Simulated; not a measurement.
# Cl2H2Se2Si: a spread of methods and bases

Aim: run Cl2H2Se2Si under a spread of inputs, and see what each costs and gives.

Program: an electronic-structure code, Gaussian basis. Level of theory: the settings change from run to run. These are calculated values, not measurements.

### 1 The geometry

The geometry comes from an earlier relaxation with PBE0-D4 in a triple-zeta def2 set; it is a stationary point, not always the lowest conformer.

SMILES `Cl[Si](Cl)([SeH])[SeH]`, 7 atoms, charge 0, spin multiplicity 1.

Atoms are counted from 1 here; the program's logs count them from 0.

Bond lengths: Cl1–Si2 2.043 Å, Si2–Cl3 2.043 Å, Si2–Se4 2.257 Å, Si2–Se5 2.257 Å, Se4–H6 1.470 Å, Se5–H7 1.470 Å. Angles: Cl1–Si2–Cl3 108.6°, Cl1–Si2–Se4 113.2°, Cl1–Si2–Se5 103.8°, Cl3–Si2–Se4 103.8°, Cl3–Si2–Se5 113.2°, Se4–Si2–Se5 114.5°, Si2–Se4–H6 91.8°, Si2–Se5–H7 91.8°.

Coordinates:

```xyz
7

Cl   -0.48939   -2.31173   -0.60635
Si    0.18296   -0.54143    0.16058
Cl    1.56702   -0.94102    1.60934
Se   -1.41701    0.61778    1.25081
Se    1.05342    0.52324   -1.62854
H    -2.15934    0.85389    0.00417
H     1.32333    1.73127   -0.83561
```

### 2 HF/cc-pVTZ-DK

Set apart from the defaults: charge -1, multiplicity 2, density fitting with def2-universal-jkfit.

The input, in.yaml:

```yaml
crystal:
  periodic: [false, false, false]
  atoms:
    - {symbol: Cl, position_ang: [-0.489389, -2.311733, -0.606350]}
    - {symbol: Si, position_ang: [0.182955, -0.541429, 0.160584]}
    - {symbol: Cl, position_ang: [1.567020, -0.941022, 1.609336]}
    - {symbol: Se, position_ang: [-1.417006, 0.617778, 1.250814]}
    - {symbol: Se, position_ang: [1.053422, 0.523243, -1.628541]}
    - {symbol: H, position_ang: [-2.159335, 0.853889, 0.004168]}
    - {symbol: H, position_ang: [1.323334, 1.731274, -0.835610]}
basis:
  gaussian: {orbitals: cc-pVTZ-DK, fitting: {mean_field: def2-universal-jkfit}}
total_charge: -1
magnetization: {spin_polarized: true, initial_magnetization: 1}
hamiltonian: {xc: {name: HF}}
output: {forces: true}
```

The run is started by

```sh
dft run in.yaml --threads 4 --pin off --events-out ev --progress --plain --max-ram 11315MiB
```

What it wrote (excerpt; [...] marks lines left out):

```text
Functional definition: HF
  name "HF"
  cite "Fock, Z. Phys. 61, 126 (1930) doi:10.1007/BF01340294"
  parent pbe
[...]
952 factors; integrals over basis functions are off by at most 1.0e0 eV
[...]
mean field -165142.49397504 eV, -6068.8747159798 hartree, gradient 3.4e-5 eV, S^2 0.774975; 2 other end points of the search recorded, 0 dependent functions left out
[...]
reference -165142.49397504 eV, -6068.8747159798 hartree; 60, 59 occupied and 156, 157 virtual orbitals, 952 factors
Total energy: -165142.49397504 eV, -6068.8747159798 hartree
Relativity: scalar
Atom 0 at    -0.489389    -2.311733    -0.606350 Å, force    -0.315298    -1.647518    -0.466913 eV/Å
Atom 1 at     0.182955    -0.541429     0.160584 Å, force    -0.130802     0.399084    -0.124717 eV/Å
Atom 2 at     1.567020    -0.941022     1.609336 Å, force     1.075496    -0.669841     1.195549 eV/Å
Atom 3 at    -1.417006     0.617778     1.250814 Å, force    -2.573510     1.241212     2.178265 eV/Å
Atom 4 at     1.053422     0.523243    -1.628541 Å, force     1.811760     1.081662    -2.909018 eV/Å
Atom 5 at    -2.159335     0.853889     0.004168 Å, force     0.393331    -0.101919     0.041555 eV/Å
Atom 6 at     1.323334     1.731274    -0.835610 Å, force    -0.260976    -0.302680     0.085278 eV/Å
Dipole moment:     0.020396    -0.061995     0.019470 e Å
```

It took 30 s on 4 threads of Arm Neoverse V2, shared host; peak memory 0.89 GiB.

Largest force 3.594 eV/Å, ⟨S²⟩ 0.775.

### 3 wB97/pcseg-2

This run has high accuracy, the search for lower states set to off.

Edit in.yaml of step 2 so:

```diff
@@ -11,6 +11,5 @@
 basis:
-  gaussian: {orbitals: cc-pVTZ-DK, fitting: {mean_field: def2-universal-jkfit}}
-total_charge: -1
-magnetization: {spin_polarized: true, initial_magnetization: 1}
-hamiltonian: {xc: {name: HF}}
-output: {forces: true}
+  gaussian: {orbitals: pcseg-2}
+hamiltonian: {xc: {name: wB97}}
+accuracy: high
+scf: {lower_state_search: off}
```

The command is unchanged.

What it wrote (excerpt; [...] marks lines left out):

```text
Functional definition: wB97
  name "wB97"
  cite "Chai & Head-Gordon, J. Chem. Phys. 128, 084106 (2008) doi:10.1063/1.2834918"
  cite "Becke, J. Chem. Phys. 107, 8554 (1997) doi:10.1063/1.475007"
[...]
  # The coefficients of nought are those of the uniform gas.
[...]
      + integral(e_c_pw_opposite_spin*poly(b97_u_opposite, 1, cos1, cos2, cos3, cos4))
[...]
3601 factors; integrals over basis functions are off by at most 4.3e-8 eV
772 factors; integrals over basis functions are off by at most 2.3e-9 eV
[...]
mean field -163671.43510705 eV, -6014.8142997007 hartree, gradient 6.8e-8 eV, S^2 0.000000; 0 other end points of the search recorded, 0 dependent functions left out
reference -163671.43510607 eV, -6014.8142996650 hartree; 59, 59 occupied and 157, 157 virtual orbitals, 3601 factors
Total energy: -163671.43510607 eV, -6014.8142996650 hartree
Checks for a lower state left out: stability, starts, cluster_reference, orbital_swaps, neighbouring_geometries, increment
```

Wall time 21 s (4 threads of Arm Neoverse V2, shared host); peak memory 1.1 GiB.

### 4 B2PLYP/aug-cc-pVDZ

Set apart from the defaults: the search for lower states set to full.

Edit in.yaml of step 3 so:

```diff
@@ -11,5 +11,4 @@
 basis:
-  gaussian: {orbitals: pcseg-2}
-hamiltonian: {xc: {name: wB97}}
-accuracy: high
-scf: {lower_state_search: off}
+  gaussian: {orbitals: aug-cc-pVDZ}
+hamiltonian: {xc: {name: B2PLYP}}
+scf: {lower_state_search: full}
```

Same command.

What it wrote (excerpt; [...] marks lines left out):

```text
Functional definition: B2PLYP
  name "B2PLYP"
  cite "Grimme, J. Chem. Phys. 124, 034108 (2006) doi:10.1063/1.2148954"
  cite "Becke, Phys. Rev. A 38, 3098 (1988) doi:10.1103/PhysRevA.38.3098"
  cite "Lee, Yang & Parr, Phys. Rev. B 37, 785 (1988) doi:10.1103/PhysRevB.37.785"
[...]
1796 factors; integrals over basis functions are off by at most 1.1e-3 eV
[...]
mean field -163617.89122789 eV, -6012.8465984352 hartree, gradient 8.5e-6 eV, S^2 0.000000; 0 other end points of the search recorded, 0 dependent functions left out
33 core orbitals not correlated: weight in the atoms' cores, before any rotation towards them, 1.000 or more for the frozen orbitals, at most 0.000 for the correlated occupied ones
reference -163617.89142984 eV, -6012.8466058565 hartree; 26, 26 occupied and 112, 112 virtual orbitals, 1796 factors
second order -22.83940169 eV of doubles, -0.00000000 eV of singles
Total energy: -163624.05806830 eV, -6013.0732256399 hartree
```

It took 8.5 s on 4 threads of Arm Neoverse V2, shared host; peak memory 0.66 GiB.

### 5 PBE0/6-31G*

This run has D3(BJ) dispersion, high accuracy.

Edit in.yaml of step 4 so:

```diff
@@ -11,4 +11,4 @@
 basis:
-  gaussian: {orbitals: aug-cc-pVDZ}
-hamiltonian: {xc: {name: B2PLYP}}
-scf: {lower_state_search: full}
+  gaussian: {orbitals: "6-31G*"}
+hamiltonian: {xc: {name: PBE0}, dispersion: d3bj}
+accuracy: high
```

Launched as before.

What it wrote:

```text
Functional definition: PBE0
  name "PBE0"
  cite "Adamo & Barone, J. Chem. Phys. 110, 6158 (1999) doi:10.1063/1.478522"
  cite "Perdew, Burke & Ernzerhof, Phys. Rev. Lett. 77, 3865 (1996) doi:10.1103/PhysRevLett.77.3865"
  parent pbe
  parameter a = 0.25
  parameter kappa = 0.804
  parameter beta = 0.06672455060314922
  exchange = (1 - a)*pbe_x(kappa = kappa, mu = beta*pi^2/3) + a*exact_x
  correlation = pbe_c(beta = beta)
2515 factors; integrals over basis functions are off by at most 1.6e-8 eV
mean field evaluation 1: about -163614.0692 eV, gradient 1.5e1 eV
mean field evaluation 2: about -163614.1757 eV, gradient 1.4e1 eV
mean field evaluation 4: about -163614.7215 eV, gradient 6.8e-1 eV
mean field evaluation 8: about -163614.8361 eV, gradient 6.0e-2 eV
mean field evaluation 16: about -163614.8361 eV, gradient 4.6e-6 eV
mean field -163614.83614253 eV, -6012.7343261189 hartree, gradient 6.8e-8 eV, S^2 0.000000; 0 other end points of the search recorded, 0 dependent functions left out
reference -163614.83614499 eV, -6012.7343262092 hartree; 59, 59 occupied and 72, 72 virtual orbitals, 2515 factors
Total energy: -163615.14856653 eV, -6012.7458074892 hartree
```

Run time: 6.5 s. Hardware: 4 threads of Arm Neoverse V2, shared host; peak memory 0.72 GiB.

### 6 r2SCAN0/STO-3G

Options: the search for lower states set to off.

Edit in.yaml of step 5 so:

```diff
@@ -11,4 +11,5 @@
 basis:
-  gaussian: {orbitals: "6-31G*"}
-hamiltonian: {xc: {name: PBE0}, dispersion: d3bj}
-accuracy: high
+  gaussian: {orbitals: STO-3G}
+hamiltonian: {xc: {name: r2SCAN0}}
+scf: {lower_state_search: off}
+output: {forces: true}
```

Launched as before.

What it wrote (excerpt; [...] marks lines left out):

```text
Functional definition: r2SCAN0
  name "r2SCAN0"
  cite "Bursch, Neugebauer, Ehlert & Grimme, J. Chem. Phys. 156, 134105 (2022) doi:10.1063/5.0086040"
  cite "Furness, Kaplan, Ning, Perdew & Sun, J. Phys. Chem. Lett. 11, 8208 (2020) doi:10.1021/acs.jpclett.0c02405"
  cite "Furness, Kaplan, Ning, Perdew & Sun, J. Phys. Chem. Lett. 11, 9248 (2020) doi:10.1021/acs.jpclett.0c03077"
  parent r2scan
[...]
687 factors; integrals over basis functions are off by at most 1.9e-5 eV
[...]
mean field -161851.24801182 eV, -5947.9236577181 hartree, gradient 6.2e-7 eV, S^2 0.000000; 0 other end points of the search recorded, 0 dependent functions left out
[...]
reference -161851.24801603 eV, -5947.9236578729 hartree; 59, 59 occupied and 6, 6 virtual orbitals, 687 factors
Total energy: -161851.24801603 eV, -5947.9236578729 hartree
Atom 0 at    -0.489389    -2.311733    -0.606350 Å, force    -0.514587    -1.238666    -0.399091 eV/Å
Atom 1 at     0.182955    -0.541429     0.160584 Å, force    -0.411580     1.254235    -0.394162 eV/Å
Atom 2 at     1.567020    -0.941022     1.609336 Å, force     1.028165    -0.327193     0.891158 eV/Å
Atom 3 at    -1.417006     0.617778     1.250814 Å, force    -0.368377     0.117390    -0.383481 eV/Å
Atom 4 at     1.053422     0.523243    -1.628541 Å, force     0.174029     0.477320     0.196600 eV/Å
Atom 5 at    -2.159335     0.853889     0.004168 Å, force     0.115008    -0.023708     0.348033 eV/Å
Atom 6 at     1.323334     1.731274    -0.835610 Å, force    -0.022657    -0.259378    -0.259057 eV/Å
Dipole moment:    -0.190599     0.581758    -0.182752 e Å
Checks for a lower state left out: stability, starts, cluster_reference, orbital_swaps, neighbouring_geometries, increment
```

Wall time 1.3 s (4 threads of Arm Neoverse V2, shared host).

Largest force 1.399 eV/Å, dipole 3.07 D.

### 7 wB97M-V/def2-TZVP

Set apart from the defaults: charge +1, multiplicity 2, restricted open-shell orbitals, atoms shaken by 0.03 Å.

The input, in.yaml:

```yaml
crystal:
  periodic: [false, false, false]
  atoms:
    - {symbol: Cl, position_ang: [-0.529556, -2.311772, -0.626460]}
    - {symbol: Si, position_ang: [0.192562, -0.551740, 0.188354]}
    - {symbol: Cl, position_ang: [1.590617, -0.894840, 1.627450]}
    - {symbol: Se, position_ang: [-1.426276, 0.564378, 1.276410]}
    - {symbol: Se, position_ang: [0.997664, 0.537304, -1.596604]}
    - {symbol: H, position_ang: [-2.169959, 0.967530, -0.005995]}
    - {symbol: H, position_ang: [1.318629, 1.724703, -0.848929]}
basis:
  gaussian: {orbitals: def2-TZVP}
total_charge: 1
magnetization: {spin_polarized: false, initial_magnetization: 1}
hamiltonian: {xc: {name: wB97M-V}}
```

Same command.

What it wrote (excerpt; [...] marks lines left out):

```text
Functional definition: wB97M-V
  name "wB97M-V"
  cite "Mardirossian & Head-Gordon, J. Chem. Phys. 144, 214110 (2016) doi:10.1063/1.4952647"
  cite "Becke, J. Chem. Phys. 107, 8554 (1997) doi:10.1063/1.475007"
  cite "Vydrov & Van Voorhis, J. Chem. Phys. 133, 244103 (2010) doi:10.1063/1.3521275"
  # Of w^i u^j: cxij and so on, Table III.
[...]
  gx(w, u) = 1 - cx + cx01*u + cx10*w
  gss(w, u) = css00 + css04*u^4 + css10*w + css20*w^2 + css43*w^4*u^3
  gos(w, u) = cos00 + cos10*w + (cos20 + cos21*u)*w^2 + (cos60 + cos61*u)*w^6
[...]
      + integral(e_c_pw_mod_opposite_spin*gos(b97_w_opposite, b97_u_opposite)) + vv10(b, c)
1409 factors; integrals over basis functions are off by at most 1.0e-3 eV
297 factors; integrals over basis functions are off by at most 2.2e-5 eV
[...]
mean field -163641.81271498 eV, -6013.7256968712 hartree, gradient 1.6e-5 eV, S^2 0.750000; 4 other end points of the search recorded, 0 dependent functions left out
reference -163641.81276205 eV, -6013.7256986007 hartree; 59, 58 occupied and 160, 161 virtual orbitals, 1409 factors
Total energy: -163641.81276205 eV, -6013.7256986007 hartree
```

It took 70 s on 4 threads of Arm Neoverse V2, shared host; peak memory 1.5 GiB.

### 8 SVWN5/def2-TZVP

Options: charge +1, multiplicity 2.

The input, in.yaml:

```yaml
crystal:
  periodic: [false, false, false]
  atoms:
    - {symbol: Cl, position_ang: [-0.489389, -2.311733, -0.606350]}
    - {symbol: Si, position_ang: [0.182955, -0.541429, 0.160584]}
    - {symbol: Cl, position_ang: [1.567020, -0.941022, 1.609336]}
    - {symbol: Se, position_ang: [-1.417006, 0.617778, 1.250814]}
    - {symbol: Se, position_ang: [1.053422, 0.523243, -1.628541]}
    - {symbol: H, position_ang: [-2.159335, 0.853889, 0.004168]}
    - {symbol: H, position_ang: [1.323334, 1.731274, -0.835610]}
basis:
  gaussian: {orbitals: def2-TZVP}
total_charge: 1
magnetization: {spin_polarized: true, initial_magnetization: 1}
hamiltonian: {xc: {name: SVWN5}}
```

Same command.

What it wrote:

```text
Functional definition: SVWN5
  name "SVWN5"
  cite "Dirac, Proc. Camb. Phil. Soc. 26, 376 (1930) doi:10.1017/S0305004100016108"
  cite "Slater, Phys. Rev. 81, 385 (1951) doi:10.1103/PhysRev.81.385"
  cite "Vosko, Wilk & Nusair, Can. J. Phys. 58, 1200 (1980) doi:10.1139/p80-159"
  exchange = slater_x
  correlation = vwn5_c
1626 factors; their error is unknown
mean field evaluation 1: about -163350.1045 eV, gradient 2.9e1 eV
mean field evaluation 2: about -163337.1344 eV, gradient 5.1e1 eV
mean field evaluation 4: about -163354.1193 eV, gradient 4.3e0 eV
mean field evaluation 8: about -163354.2152 eV, gradient 3.0e-1 eV
mean field evaluation 16: about -163354.1483 eV, gradient 1.3e-3 eV
mean field evaluation 32: about -163353.7469 eV, gradient 2.6e-2 eV
mean field -163354.14826895 eV, -6003.1542234655 hartree, gradient 1.1e-5 eV, S^2 0.751219; 4 other end points of the search recorded, 0 dependent functions left out
reference -163354.14830751 eV, -6003.1542248825 hartree; 59, 58 occupied and 160, 161 virtual orbitals, 1626 factors
Total energy: -163354.14830751 eV, -6003.1542248825 hartree
```

Wall time 6 s (4 threads of Arm Neoverse V2, shared host).

⟨S²⟩ 0.751.

### 9 BLYP/x2c-TZVPPall

This run has atoms shaken by 0.15 Å, a point charge of -1.00 e beside it, D3(BJ) with three-body dispersion, the search for lower states set to off.

The input, in.yaml:

```yaml
crystal:
  periodic: [false, false, false]
  atoms:
    - {symbol: Cl, position_ang: [-0.380490, -2.266317, -0.540295]}
    - {symbol: Si, position_ang: [0.333226, -0.660310, -0.159261]}
    - {symbol: Cl, position_ang: [1.750538, -1.151414, 1.683024]}
    - {symbol: Se, position_ang: [-1.196858, 0.509802, 1.265967]}
    - {symbol: Se, position_ang: [1.261434, 0.416972, -1.510663]}
    - {symbol: H, position_ang: [-2.271135, 0.937800, 0.064814]}
    - {symbol: H, position_ang: [1.405482, 1.753250, -0.923899]}
basis:
  gaussian: {orbitals: x2c-TZVPPall, point_charges: [{charge: -1.00, position_ang: [6.461, -0.393, 0.676]}]}
hamiltonian: {xc: {name: BLYP}, dispersion: d3bjatm}
scf: {lower_state_search: off}
```

Same command.

What it wrote (excerpt; [...] marks lines left out):

```text
Functional definition: BLYP
  name "BLYP"
  cite "Becke, Phys. Rev. A 38, 3098 (1988) doi:10.1103/PhysRevA.38.3098"
  cite "Lee, Yang & Parr, Phys. Rev. B 37, 785 (1988) doi:10.1103/PhysRevB.37.785"
[...]
1772 factors; their error is unknown
[...]
mean field -165297.80618063 eV, -6074.5823342609 hartree, gradient 2.7e-6 eV, S^2 0.000000; 0 other end points of the search recorded, 0 dependent functions left out
reference -165297.80655982 eV, -6074.5823481960 hartree; 59, 59 occupied and 191, 191 virtual orbitals, 1772 factors
Total energy: -165298.58381431 eV, -6074.6109117717 hartree
Relativity: scalar
Checks for a lower state left out: stability, starts, cluster_reference, orbital_swaps, neighbouring_geometries, increment
```

It took 2 s on 4 threads of Arm Neoverse V2, shared host.

### 10 r2SCAN50/ANO-RCC-VTZP

Set apart from the defaults: multiplicity 3, atoms shaken by 0.15 Å, a point charge of -1.00 e beside it, D4 dispersion, high accuracy.

The input, in.yaml:

```yaml
crystal:
  periodic: [false, false, false]
  atoms:
    - {symbol: Cl, position_ang: [-0.544135, -2.526413, -0.522385]}
    - {symbol: Si, position_ang: [0.218031, -0.622953, 0.254068]}
    - {symbol: Cl, position_ang: [1.818222, -1.078979, 1.538061]}
    - {symbol: Se, position_ang: [-1.577339, 0.504373, 1.157273]}
    - {symbol: Se, position_ang: [1.048147, 0.441378, -1.697162]}
    - {symbol: H, position_ang: [-2.350287, 0.771274, 0.068972]}
    - {symbol: H, position_ang: [1.332779, 1.943232, -0.856438]}
basis:
  gaussian: {orbitals: ANO-RCC-VTZP, point_charges: [{charge: -1.00, position_ang: [6.604, -0.474, 0.899]}]}
magnetization: {spin_polarized: true, initial_magnetization: 2}
hamiltonian: {xc: {name: r2SCAN50}, dispersion: d4}
accuracy: high
output: {forces: true}
```

Launched as before.

What it wrote (excerpt; [...] marks lines left out):

```text
Functional definition: r2SCAN50
  name "r2SCAN50"
  cite "Bursch, Neugebauer, Ehlert & Grimme, J. Chem. Phys. 156, 134105 (2022) doi:10.1063/5.0086040"
  cite "Furness, Kaplan, Ning, Perdew & Sun, J. Phys. Chem. Lett. 11, 8208 (2020) doi:10.1021/acs.jpclett.0c02405"
  cite "Furness, Kaplan, Ning, Perdew & Sun, J. Phys. Chem. Lett. 11, 9248 (2020) doi:10.1021/acs.jpclett.0c03077"
  parent r2scan
[...]
3866 factors; integrals over basis functions are off by at most 4.4e-9 eV
[...]
mean field -165285.79082507 eV, -6074.1407780885 hartree, gradient 3.5e-8 eV, S^2 2.016553; 2 other end points of the search recorded, 0 dependent functions left out
[...]
reference -165285.79083271 eV, -6074.1407783693 hartree; 60, 58 occupied and 156, 158 virtual orbitals, 3866 factors
Total energy: -165285.90269086 eV, -6074.1448890804 hartree
Relativity: scalar
Atom 0 at    -0.544135    -2.526413    -0.522385 Å, force     0.690849     1.751498     0.863219 eV/Å
Atom 1 at     0.218031    -0.622953     0.254068 Å, force     0.387000    -1.467984    -1.149969 eV/Å
Atom 2 at     1.818222    -1.078979     1.538061 Å, force    -1.703246     0.654742    -1.082889 eV/Å
Atom 3 at    -1.577339     0.504373     1.157273 Å, force     2.129392    -0.619047     2.689440 eV/Å
Atom 4 at     1.048147     0.441378    -1.697162 Å, force    -0.593102    -2.268597     0.016061 eV/Å
Atom 5 at    -2.350287     0.771274     0.068972 Å, force    -1.070056     0.199393    -2.439724 eV/Å
Atom 6 at     1.332779     1.943232    -0.856438 Å, force     0.219304     1.766461     1.107208 eV/Å
Dipole moment:     0.138026     0.034497    -0.004070 e Å
```

Run time: 6 min. Hardware: 4 threads of Arm Neoverse V2, shared host; peak memory 2.6 GiB.

Largest force 3.486 eV/Å, dipole 0.68 D, ⟨S²⟩ 2.017.

### 11 The runs in one table

```csv
level,charge,multiplicity,geometry,functions,energy (eV),time
HF/cc-pVTZ-DK,-1,2,relaxed,216,-165142.494,30 s
wB97/pcseg-2,0,1,relaxed,216,-163671.435,21 s
B2PLYP/aug-cc-pVDZ,0,1,relaxed,171,-163624.058,8.5 s
PBE0/6-31G*,0,1,relaxed,131,-163615.149,6.5 s
r2SCAN0/STO-3G,0,1,relaxed,65,-161851.248,1.3 s
wB97M-V/def2-TZVP,1,2,shaken,219,-163641.813,70 s
SVWN5/def2-TZVP,1,2,relaxed,219,-163354.148,6 s
BLYP/x2c-TZVPPall,0,1,"shaken, point charge",250,-165298.584,2 s
r2SCAN50/ANO-RCC-VTZP,0,3,"shaken, point charge",216,-165285.903,6 min
```

### 12 Summary of results

```
                                         quantity                         value
                                             runs                             9
                                         quickest         r2SCAN0/STO-3G, 1.3 s
                                          slowest  r2SCAN50/ANO-RCC-VTZP, 6 min
spread of total energies, same state and geometry                     1820.2 eV
```

r2SCAN50/ANO-RCC-VTZP took 275 times as long as r2SCAN0/STO-3G. The jobs differ in tasks and options as well as level. The totals spread over 1820 eV; they can't be compared across methods or bases. At the PBE0-D4/def2-TZVP geometry and in the same state, the sound runs without point charges leave forces up to 1.40 eV/Å (r2SCAN0/STO-3G).
